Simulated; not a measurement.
## TaTiCN: the effect of target pressure

Crystal: TaTiCN.

```xyz
4
Lattice="1.5466 0.8929 5.0848 -1.5466 0.8929 5.0848 0.0000 -1.7858 5.0848" Properties=species:S:1:pos:R:3 pbc="T T T"
Ta    0.0000    0.0000   11.3941
Ti    0.0000    0.0000    3.8806
N     0.0000    0.0000    7.6380
C     0.0000    0.0000   15.2231
```

The cell comes from a database or a generator and needn't be the stable form of this composition.

Alike in all runs:

* Program: an electronic-structure code
* Task: relaxation of cell and atoms
* Functional: PBEsol
* Potentials or basis: built-in PAW
* Cutoff: 420 eV (not typed: the program's choice for these potentials)
* k mesh: 10 × 10 × 10
* Occupations: fermi-dirac, width 0.05 eV
* Spin: no spin polarisation

Each run relaxes the cell or the atoms first.

```csv
target pressure,relaxed volume (Å³/atom)
0 GPa,10.21
2 GPa,10.14
5 GPa,10.05
10 GPa,9.90
20 GPa,9.63
30 GPa,?
```

Problem. What does the run with target pressure 30 GPa give?

Solution. Relaxed volume 9.40 Å³/atom.

Worked out: In Murnaghan's law V^(-B') rises as a straight line in P. 

Caveats: the plane-wave basis is chosen anew once the cell has moved, so the energies of steps on either side of that aren't comparable; the PAW data sets come from PBE, with cores solved anew for the run's functional, which leaves a small shift of forces and pressure.

Time and hardware: 6 timed runs behind this (PBEsol cell relaxation; inputs of 4 atoms) took 25 to 28 s of wall time each (median 26 s), on 2 threads of Intel Xeon 6975P-C (Granite Rapids). Launch command: `dft run input.yaml --threads 2 --pin off --max-ram 5632MiB --backend cpu --events-out ev --progress --plain --runs-dir out`. The hosts were shared with other jobs. The program was a development build.
